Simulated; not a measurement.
**CrBr2: the effect of functional**

Crystal: CrBr2.

```
CELL_PARAMETERS angstrom
3.76947 -1.84318 0.00000
3.76947 1.84318 0.00000
-0.73166 0.00000 6.50877
ATOMIC_POSITIONS crystal
Br 0.35423 0.35423 0.76677
Br 0.64577 0.64577 0.23323
Cr 0.00000 0.00000 0.00000
```

The cell is a database's computed one.

The cell isn't the ideal one: volume scaled by 1.02.

Alike in all runs:

| Property | Result |
| --- | --- |
| Program | unnamed code |
| Task | single point |
| Potentials or basis | all-electron LAPW, scalar-relativistic |
| Cutoff | 246 eV (chosen from the basis error) |
| Basis error allowed | 0.002 eV/atom |
| k mesh | 8 × 8 × 4 |
| Occupations | fermi-dirac, width 0.05 eV |
| Spin | collinear spin, ferromagnetic start |
| Starting moments | [0.0, 0.0, 3.0] μB |

**Question.** One run gave: gap on the mesh 0.28 eV; pressure -4.7 GPa; largest force 0.70 eV/Å. Which functional did it use?
A. r2SCAN
B. PBEsol
C. LDA

**Answer.** C.

| functional | gap on the mesh (eV) | pressure (GPa) | largest force (eV/Å) |
| --- | --- | --- | --- |
| LDA | 0.28 | -4.7 | 0.70 |
| PBEsol | 0.43 | -3.0 | 0.52 |
| r2SCAN | 1.12 | -1.4 | 0.23 |

Caveats: this functional lacks dispersion, which binds the layers, so the pressure and a relaxed spacing across them are unreliable (some runs).

A k mesh can miss the band edges.

Wall-clock times with 3 atoms in the input: PBEsol single point, 29 s; LDA single point, 34 s; r2SCAN single point, 44 s. They ran on 4 threads of Intel Xeon Platinum 8259CL (Skylake/Cascade Lake). This isn't a like-for-like benchmark. The hosts were shared with other jobs. The program was a development build.
